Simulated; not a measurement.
# TiTeAs3: further runs on a relaxed guess

Aim: for this structure of TiTeAs3, see whether it has a gap, which orbitals make up the states near it and how charge is shared.

Method: DFT PBE, scalar-relativistic, plane waves, PAW.

3 further runs of the same task are left out: 1 that didn't finish, 2 set aside as unsound or not needed. Runs told in other sessions of the task aren't counted.

### Step 1. The structure to begin with

The structure is hexagonal, space group P-6m2 (No. 187). Conventional cell: a = 4.607 Å, b = 4.607 Å, c = 6.052 Å, α = 90.00°, β = 90.00°, γ = 120.00°. Ti (site symmetry -6m2) has 9 As at 2.66 to 2.96 Å in its first shell of neighbours. Te (site symmetry -6m2) has 8 As at 3.03 to 3.18 Å in its first shell of neighbours. As (site symmetry 3m) is surrounded by 4 As at 2.58 to 2.96 Å and 3 Ti at 2.96 Å. As (site symmetry -6m2) has 3 Ti at 2.66 Å and 6 As at 2.96 Å and 2 Te at 3.03 Å in its first shell of neighbours.

As a file:

```xyz
5
Lattice="4.6067 0.0000 0.0000 -2.3033 3.9895 0.0000 0.0000 0.0000 6.0524" Properties=species:S:1:pos:R:3 pbc="T T T"
Ti    0.0000    2.6597    3.0262
Te    2.3033    1.3298    0.0000
As    0.0000    0.0000    4.3147
As    0.0000    0.0000    1.7376
As    2.3033    1.3298    3.0262
```

The cell was relaxed beforehand at this level, from a database cell with other species swapped in; it is a trial structure. At a tolerance of 0.05 Å it has space group P-6m2 (No. 187); it has 22.25 Å³/atom, an uncorrected energy of +0.22 eV/atom over the elements.

### Step 2. Static run: bands, density of states and charges

Input file input.yaml:

```yaml
crystal:
  lattice:
    - [4.60665491, 0.0, 0.0]
    - [-2.303327455, 3.9894801786, 0.0]
    - [0.0, 0.0, 6.0523742875]
  atoms:
    - { symbol: Ti, position: [0.3333333333, 0.6666666667, 0.5] }
    - { symbol: Te, position: [0.6666666667, 0.3333333333, 0.0] }
    - { symbol: As, position: [0.0, 0.0, 0.7128993977] }
    - { symbol: As, position: [0.0, 0.0, 0.2871006023] }
    - { symbol: As, position: [0.6666666667, 0.3333333333, 0.5] }
basis:
  ecutwfc: 420
kpoints:
  mp_grid: { grid: [12, 12, 6] }
  band_path:
    path:
      - [[0.0, 0.0, 0.0], [0.5, 0.0, 0.0], [0.33333333, 0.33333333, 0.0], [0.0, 0.0, 0.0], [0.0, 0.0, 0.5], [0.5, 0.0, 0.5], [0.33333333, 0.33333333, 0.5], [0.0, 0.0, 0.5]]
      - [[0.5, 0.0, 0.5], [0.5, 0.0, 0.0]]
      - [[0.33333333, 0.33333333, 0.5], [0.33333333, 0.33333333, 0.0]]
    npoints: 14
hamiltonian:
  xc: pbe
scf:
  occupations: { method: gaussian, width: 0.1 }
  n_extra_bands: 12
output:
  forces: true
  stress: true
  eigenvalues: true
  populations: true
  dos: { projected: true, de: 0.02, nscf_kmesh: { grid: [15, 15, 8] } }
  bader: true
  write_density: true
  write_potential: true
  elf: true
  volumetric_format: npy
```

Started as:

```sh
$ dft run input.yaml --threads 1 --pin off --max-ram 2560MiB --backend cpu --events-out ev --progress --plain --runs-dir out
```

The log of the run:

```text
Warning: RAYON_NUM_THREADS=1 ignored (pool sized by the plan → 1); use --threads N
scf.n_extra_bands = 12 over 37 filled bands (N_el = 73.0): the run solves 49 bands
Engine: dft, aarch64-unknown-linux-gnu
Pseudopotentials: kind: paw
Pseudopotential: Ti, paw, valence charge 12, recommended cutoff 420 eV (normal), Ti.paw
Pseudopotential: Te, paw, valence charge 16, recommended cutoff 420 eV (normal), Te.paw
Pseudopotential: As, paw, valence charge 15, recommended cutoff 420 eV (normal), As.paw
Functional definition: PBE
  parameter kappa = 0.804
  parameter beta = 0.06672455060314922
  exchange = pbe_x(kappa = kappa, mu = beta*pi^2/3)
  correlation = pbe_c(beta = beta)
Crystal: 5 atoms, lattice volume = 111.231 Å³
Basis set: ecut = 420 eV, 2199 PW (Γ), exchange–correlation on 64×64×90 points (8 copies of the dense FFT grid, shifted against one another)
Bands: 49, of which v1, the nominal top of the filled ones, is band 37 counted from 1 (36 counted from 0)
Symmetry: 12 space group operations
Space group: P-6m2 (ITA 187), of the structure as read, at distance tolerance 4.8e-5 Å
k-points: 76 of 864 (time reversal used)
Non-local potential: Ti, projectors of the file, l = 0: 3, l = 1: 2, l = 2: 3, l = 3: 1
Non-local potential: Te, projectors of the file, l = 0: 2, l = 1: 2, l = 2: 2, l = 3: 2
Non-local potential: As, projectors of the file, l = 0: 2, l = 1: 2, l = 2: 3, l = 3: 1
PAW form: soft (Blöchl's): semilocal exchange-correlation on the pseudo side does not see the compensation charge
PAW one-centre angular grid: Ti, 590 points (default); XC on 64 Gauss nodes
PAW one-centre angular grid: Te, 590 points (default); XC on 64 Gauss nodes
PAW one-centre angular grid: As, 590 points (default); XC on 64 Gauss nodes
Initial density: superposition of atomic densities (neutral atoms: chi_scale 0, normalization atom), corrected by the library's trained network
Initial wavefunctions: pseudopotential atomic-orbital guess
Functional: x = pbe(κ = 0.804, μ = 0.2195149727645171), c = pbe(β = 0.06672455060314922)
SCF iter   1: F=—  HF=-24046.963460 eV  |F-HF|=—  |Δ(HF+E_count)|=         —  Δρ=4.30e-3  dr2=2.16e-2  ethr=1.77e-3  ⟨swp⟩=6.5  Hψ=14691  notcnv=0  defer=63
preconditioner: auto → LDOS  [metal: Δε(μ)=0.007 eV  Ē_g=8.810 eV  σ=0.100 eV  W_gap=0.04  n_scr=22 (ndim 8)  ℏωp=17.6 eV  f_vac=0.037  D(μ)=3.80/eV (n_scr^D=22)  β→1.0]
SCF iter   2: F=—  HF=-24046.962463 eV  |F-HF|=—  |Δ(HF+E_count)|=   9.98e-4  Δρ=1.10e-3  dr2=1.54e-3  ethr=2.96e-5  ⟨swp⟩=2.0  Hψ=5250  notcnv=0  defer=106
SCF iter   3: F=—  HF=-24046.962334 eV  |F-HF|=—  |Δ(HF+E_count)|=   1.29e-4  Δρ=5.86e-4  dr2=4.76e-4  ethr=2.10e-6  ⟨swp⟩=2.1  Hψ=6193  notcnv=0  defer=106
SCF iter   4: F=—  HF=-24046.962209 eV  |F-HF|=—  |Δ(HF+E_count)|=   1.26e-4  Δρ=1.19e-4  dr2=2.57e-5  ethr=6.52e-7  ⟨swp⟩=2.0  Hψ=5748  notcnv=0  defer=106
SCF iter   5: F=—  HF=-24046.962210 eV  |F-HF|=—  |Δ(HF+E_count)|=   1.92e-6  Δρ=3.05e-5  dr2=1.36e-6  ethr=3.52e-8  ⟨swp⟩=2.0  Hψ=5747  notcnv=0  defer=106
SCF iter   6: F=—  HF=-24046.962211 eV  |F-HF|=—  |Δ(HF+E_count)|=   4.77e-7  Δρ=8.11e-6  dr2=1.06e-7  ethr=1.87e-9  ⟨swp⟩=2.0  Hψ=4355  notcnv=0  defer=106
SCF iter   7: F=-24046.962211 eV  HF=-24046.962211 eV  |F-HF|=2.42e-9  |Δ(HF+E_count)|=   3.05e-8  Δρ=1.71e-6  dr2=4.99e-9  ethr=1.37e-10  ⟨swp⟩=13.5  Hψ=24286  notcnv=0
SCF 1 converged in 7 iterations: F = -24046.962211 eV  dr2 = 4.99e-9
NSCF: frozen V_eff on 129 k-points
NSCF: frozen V_eff on 135 k-points
SCF converged after 7 iterations
Free energy (F): -24046.962211 eV
Harris-Foulkes:  -24046.962211 eV  (|F-HF|=2.42e-9)
Internal energy: -24046.942510 eV  (E = F + TS)
E sigma→0 (E₀):  -24046.952361 eV
Entropy (-TS):   -0.019701 eV (-3.940 meV/atom)
Fermi energy:    10.953682 eV
--- Per-component energies (eV) ---
  E_band       = -1088.759822
  E_kinetic    = 759.553426
  E_local      = -7451.894382  (includes V_loc(G=0)·N_el)
  E_nonlocal   = -2313.859198
  E_hartree    = 4116.153112
  E_xc         = -459.458293
  E_vxc        = -463.790860  (∫ρ·V_xc dr)
  E_paw        = -11213.272171  (= ΣΔE_a)
  E_vpaw       = 148.922587  (= ΣTr[D̂ρ^β])
  E_aug_tail   = -0.000041  (compensation charges beyond the density's cutoff)
  E_ewald      = -7484.164963
  E_smearing   = -0.019701  (= −TS)
  E_closure    = 0.000000  (closes the sum)
  Σ components = -24046.962211   (vs F -24046.962211, Δ=0.00e0)
--- Forces (eV/Å), atoms counted from 1 ---
  atom   1  Ti    -0.00000000     0.00000000     0.00000000
  atom   2  Te    -0.00000000     0.00000000     0.00000000
  atom   3  As    -0.00000000    -0.00000000     0.00448075
  atom   4  As     0.00000000    -0.00000000    -0.00448075
  atom   5  As    -0.00000000     0.00000000     0.00000000
  max |Σ_I F_I| component: 2.78e-17 eV/Å
--- Stress (GPa, compression-positive) ---
        0.000768       0.000000       0.000000
        0.000000       0.000768       0.000000
        0.000000       0.000000       0.005931
  P = ⅓ Tr σ = 0.0025 GPa (0.025 kbar)
--- Band table (eV; the first three rows and the last of 76) ---
  k-point 0: bands = ["-46.1906", "-26.3754", "-26.3493", "-26.3493", "-26.2808", "-26.2808", "-24.8839", "-24.8353", "-24.8353", "-24.8081", "-24.8081", "-24.8046", "-24.7682", "-24.7682", "-24.7658", "-24.7658", "-24.6416", "-24.6037", "-24.6037", "-24.5200", "-24.5200", "-22.6974", "-22.3265", "-22.3265", "-3.1114", "0.3115", "1.0396", "2.2885", "6.3463", "6.3463", "7.8973", "8.2610", "9.8363", "9.8363", "10.1377", "10.1377", "10.3771", "10.3771", "11.8055", "12.0334", "12.0334", "12.8473", "14.1763", "14.1763", "14.9875", "17.0708", "17.0708", "17.1698", "17.6140"]
  k-point 1: bands = ["-46.1906", "-26.3753", "-26.3493", "-26.3493", "-26.2808", "-26.2808", "-24.8832", "-24.8351", "-24.8351", "-24.8083", "-24.8083", "-24.8054", "-24.7681", "-24.7681", "-24.7658", "-24.7658", "-24.6417", "-24.6037", "-24.6037", "-24.5200", "-24.5200", "-22.6974", "-22.3265", "-22.3265", "-3.0201", "-0.3740", "1.7342", "2.3344", "6.4096", "6.4096", "7.2699", "9.2314", "9.3654", "9.3654", "10.2596", "10.2596", "10.4898", "10.4898", "11.5262", "12.3215", "12.3215", "12.3297", "14.1152", "14.1152", "15.0651", "16.4208", "16.9585", "16.9585", "16.9789"]
  k-point 2: bands = ["-46.1906", "-26.3751", "-26.3493", "-26.3493", "-26.2808", "-26.2808", "-24.8816", "-24.8347", "-24.8347", "-24.8087", "-24.8087", "-24.8070", "-24.7681", "-24.7681", "-24.7659", "-24.7659", "-24.6420", "-24.6037", "-24.6037", "-24.5200", "-24.5200", "-22.6975", "-22.3265", "-22.3265", "-2.7733", "-1.1628", "2.3923", "2.4999", "6.5595", "6.5595", "7.0381", "8.7971", "8.7971", "9.8356", "10.2803", "10.2803", "10.6117", "10.6117", "11.0614", "12.2055", "12.8433", "12.8433", "13.9548", "13.9548", "14.7595", "15.3100", "16.2088", "17.2352", "17.2352"]
  k-point 75: bands = ["-46.1903", "-26.3747", "-26.3494", "-26.3493", "-26.2804", "-26.2804", "-24.8806", "-24.8347", "-24.8336", "-24.8093", "-24.8089", "-24.8078", "-24.7680", "-24.7676", "-24.7653", "-24.7646", "-24.6438", "-24.6050", "-24.6049", "-24.5178", "-24.5142", "-22.6959", "-22.3368", "-22.3362", "-0.9551", "-0.3865", "-0.2590", "0.8876", "5.2981", "6.6142", "8.1898", "8.4661", "8.5693", "9.0724", "9.9486", "10.5678", "11.1337", "11.4589", "12.2145", "12.6436", "13.1881", "13.5586", "13.7251", "14.0976", "14.6147", "15.2928", "15.7639", "19.1178", "20.8356"]
--- Löwdin populations: 5 sites ---
  site symbol       q [e]
     0     Ti     11.3374
     1     Te     15.7889
     2     As     15.1707
     3     As     15.1707
     4     As     15.1768
  spilling = 0.004869 (of n_electrons = 73.000000)
--- Bader charges: 5 sites ---
  site symbol  charge [e]  shift [e]
     0     Ti      1.3083     0.0033
     1     Te      0.0049     0.0000
     2     As     -0.3572     0.0008
     3     As     -0.3572     0.0008
     4     As     -0.5989     0.0016
  estimated error of the sums over rays = 7.1e-4 e
```

Wall time 3.2 min (1 thread of Arm Neoverse V1, shared host); peak memory 0.73 GiB.

By site:

| atom | Löwdin electrons | Bader charge (e) | Bader volume (Å³) |
| --- | --- | --- | --- |
| Ti1 | 11.34 | +1.31 | 12.9 |
| Te2 | 15.79 | +0.00 | 32.0 |
| As3 | 15.17 | -0.36 | 23.2 |
| As4 | 15.17 | -0.36 | 23.2 |
| As5 | 15.18 | -0.60 | 20.0 |

The Löwdin counts miss 0.36 of the 73 electrons, which the atomic orbitals do not span, so they are no charges.

From bands.tsv, the levels nearest the Fermi level at the path's corners, in eV from the Fermi level:

| point | band 34 | band 35 | band 36 | band 37 | band 38 | band 39 | band 40 | band 41 |
| --- | --- | --- | --- | --- | --- | --- | --- | --- |
| Γ | -1.12 | -0.82 | -0.82 | -0.58 | -0.58 | 0.85 | 1.08 | 1.08 |
| M | -1.24 | -0.32 | -0.28 | 0.47 | 0.93 | 0.94 | 1.96 | 2.25 |
| K | -1.35 | -1.31 | 0.38 | 0.80 | 0.81 | 1.06 | 2.04 | 3.00 |
| Γ | -1.12 | -0.82 | -0.82 | -0.58 | -0.58 | 0.85 | 1.08 | 1.08 |
| A | -1.71 | -0.67 | -0.67 | -0.30 | -0.30 | 0.96 | 1.29 | 2.15 |
| L | -1.72 | -1.51 | -0.42 | -0.20 | 0.36 | 0.70 | 1.81 | 1.93 |
| H | -1.88 | -1.00 | -0.39 | 0.18 | 0.51 | 1.26 | 1.69 | 2.23 |
| A | -1.71 | -0.67 | -0.67 | -0.30 | -0.30 | 0.96 | 1.29 | 2.15 |
| L | -1.72 | -1.51 | -0.42 | -0.20 | 0.36 | 0.70 | 1.81 | 1.93 |
| M | -1.24 | -0.32 | -0.28 | 0.47 | 0.93 | 0.94 | 1.96 | 2.25 |
| H | -1.88 | -1.00 | -0.39 | 0.18 | 0.51 | 1.26 | 1.69 | 2.23 |
| K | -1.35 | -1.31 | 0.38 | 0.80 | 0.81 | 1.06 | 2.04 | 3.00 |

Counts of states by energy window (eV from the Fermi level), total and by projection:

```
from  to  total  Ti 3d  Te 5p  As 4p
  -8  -7   0.00   0.00   0.00   0.00
  -7  -6   0.03   0.00   0.00   0.02
  -6  -5   1.47   0.03   0.29   1.01
  -5  -4   2.95   0.18   0.62   1.95
  -4  -3   2.59   0.13   0.65   1.41
  -3  -2   2.43   0.20   0.61   1.32
  -2  -1   2.94   0.56   0.69   1.35
  -1   0   4.62   1.57   0.77   1.94
   0   1   4.47   2.11   0.92   1.13
   1   2   3.30   1.80   0.37   0.85
   2   3   4.51   1.77   0.28   2.03
   3   4   3.06   0.95   0.26   1.52
   4   5   1.99   0.26   0.12   1.07
   5   6   2.18   0.05   0.06   0.41
```

A further 56 or so states lie below the table's range.

Density in a lattice plane of the grid's cell (edges 4.61 and 6.05 Å, at 0.333 of the third edge), which holds Te and As.

Ten even steps from ' ' (0.04 e/Å³) to '@' (31.55 e/Å³):
```
                    ..::--::..      
                        ..          
                                    
                                    
                                    
                                    
                                    
                        ..          
                    ..--++--..      
                    ..**@@**..      
                    ..--++--..      
                        ..          
                                    
                                    
                                    
                                    
                                    
                        ..          
                    ..::--::..      
                    ..==++==..      
```
Columns run along the first of these edges and rows up along the second, over one cell in 18 and 20 even steps from the bottom left corner. Atoms in the plane (fractional): Te at (0.67, 0.00), As at (0.67, 0.50).

ELF in the same plane.

Values, 12 rows by 10 columns:
```
0.33 0.13 0.12 0.22 0.55 0.50 0.24 0.17 0.43 0.57
0.22 0.35 0.40 0.24 0.30 0.49 0.48 0.47 0.49 0.38
0.29 0.60 0.66 0.40 0.18 0.23 0.34 0.37 0.27 0.18
0.31 0.59 0.65 0.41 0.27 0.42 0.51 0.52 0.46 0.30
0.29 0.32 0.34 0.28 0.47 0.63 0.47 0.40 0.62 0.55
0.30 0.17 0.17 0.23 0.56 0.66 0.25 0.24 0.55 0.64
0.29 0.32 0.34 0.28 0.47 0.63 0.47 0.40 0.62 0.55
0.31 0.59 0.65 0.41 0.27 0.42 0.51 0.52 0.46 0.30
0.29 0.60 0.66 0.40 0.18 0.23 0.34 0.37 0.27 0.18
0.22 0.35 0.40 0.24 0.30 0.49 0.48 0.47 0.49 0.38
0.33 0.13 0.12 0.22 0.55 0.50 0.24 0.17 0.43 0.57
0.47 0.10 0.06 0.29 0.61 0.44 0.02 0.01 0.26 0.58
```
Columns run along the first of these edges and rows up along the second, over one cell in 10 and 12 even steps from the bottom left corner. Atoms in the plane (fractional): Te at (0.67, 0.00), As at (0.67, 0.50).

Both are smooth fields of the valence electrons: close to the nuclei they are not physical.

The highest ELF values outside the cores: 0.75 on the As–Ti line, 1.0 Å from As; 0.67 beside Te, off the lines to its neighbours, 1.3 Å from Te.

### Step 3. Changing settings: xc pbesol, lower_state_search light, ecutwfc left out

Input file input.yaml:

```yaml
crystal:
  lattice:
    - [4.60665491, 0.0, 0.0]
    - [-2.303327455, 3.9894801786, 0.0]
    - [0.0, 0.0, 6.0523742875]
  atoms:
    - { symbol: Ti, position: [0.3333333333, 0.6666666667, 0.5] }
    - { symbol: Te, position: [0.6666666667, 0.3333333333, 0.0] }
    - { symbol: As, position: [0.0, 0.0, 0.7128993977] }
    - { symbol: As, position: [0.0, 0.0, 0.2871006023] }
    - { symbol: As, position: [0.6666666667, 0.3333333333, 0.5] }
kpoints:
  mp_grid: { grid: [12, 12, 6] }
hamiltonian:
  xc: pbesol
scf:
  occupations: { method: gaussian, width: 0.1 }
  lower_state_search: light
output:
  forces: true
  eigenvalues: true
  stress: true
```

Started as:

```sh
$ dft run input.yaml --threads 1 --pin off --max-ram 2560MiB --backend cpu --events-out ev --progress --plain --runs-dir out
```

The log of the run, cut to the lines that bear on the results:

```text
Warning: RAYON_NUM_THREADS=1 ignored (pool sized by the plan → 1); use --threads N
[...]
Pseudopotentials: kind: paw
Pseudopotential: Ti, paw, valence charge 12, recommended cutoff 420 eV (normal), Ti.paw
Pseudopotential: Te, paw, valence charge 16, recommended cutoff 420 eV (normal), Te.paw
Pseudopotential: As, paw, valence charge 15, recommended cutoff 420 eV (normal), As.paw
Functional definition: PBEsol
[...]
Crystal: 5 atoms, lattice volume = 111.231 Å³
Basis set: ecut = 420 eV, 2199 PW (Γ), exchange–correlation on 64×64×90 points (8 copies of the dense FFT grid, shifted against one another)
Bands: 44, of which v1, the nominal top of the filled ones, is band 37 counted from 1 (36 counted from 0)
Symmetry: 12 space group operations
Space group: P-6m2 (ITA 187), of the structure as read, at distance tolerance 4.8e-5 Å
k-points: 76 of 864 (time reversal used)
[...]
SCF iter   1: F=—  HF=-23813.562719 eV  |F-HF|=—  |Δ(HF+E_count)|=         —  Δρ=7.12e-3  dr2=6.49e-2  ethr=1.77e-3  ⟨swp⟩=6.5  Hψ=12623  notcnv=0
[...]
SCF iter   7: F=-23813.552673 eV  HF=-23813.552673 eV  |F-HF|=6.66e-8  |Δ(HF+E_count)|=   1.54e-8  Δρ=6.09e-6  dr2=6.86e-8  ethr=1.37e-10  ⟨swp⟩=8.6  Hψ=12523  notcnv=0
[...]
SCF converged after 7 iterations
Free energy (F): -23813.552673 eV
[...]
E sigma→0 (E₀):  -23813.542811 eV
Entropy (-TS):   -0.019724 eV (-3.945 meV/atom)
Fermi energy:    10.811494 eV
[...]
--- Forces (eV/Å), atoms counted from 1 ---
  atom   1  Ti    -0.00000000     0.00000000     0.00000000
  atom   2  Te     0.00000000     0.00000000     0.00000000
  atom   3  As    -0.00000000    -0.00000000    -0.09658164
  atom   4  As    -0.00000000    -0.00000000     0.09658164
  atom   5  As     0.00000000     0.00000000     0.00000000
[...]
--- Stress (GPa, compression-positive) ---
       -3.431537       0.000000       0.000000
        0.000000      -3.431537       0.000000
        0.000000       0.000000      -3.416105
  P = ⅓ Tr σ = -3.4264 GPa (-34.264 kbar)
--- Band table (eV; the first three rows and the last of 76) ---
[...]
```

Run time: 38 s. Hardware: 1 thread of Arm Neoverse V1, shared host; peak memory 0.53 GiB.

| run | ending | energy change | pressure (GPa) | gap (eV) | force (eV/Å) | cycles | time |
| --- | --- | --- | --- | --- | --- | --- | --- |
| step 2 | converged | - | 0.0 | 0.00 | 0.00 | 7 | 3.2 min |
| variant | converged | not comparable | -3.4 | 0.00 | 0.10 | 7 | 38 s |

After a change of functional the difference of the totals has no physical meaning; the pressure goes from 0.0 to -3.4 GPa and the largest force goes from 0.00 to 0.10 eV/Å. 

### Step 4. Outcome

```
                 quantity                                    value
                      gap                             none (metal)
states at the Fermi level                     3.83 per eV per cell
            Bader charges  Ti +1.31, Te +0.00, As -0.60 to -0.36 e
```

Bands cross the Fermi level: a metal at this level of theory. Of the projected weight within 0.25 eV of the Fermi level, the largest part is Ti 3d (40 %) and As 4p (35 %). Bader charges reach 1.3 e, so charge transfer in this metal is strong. Spin-orbit coupling is left out, which matters for the bands of Te.
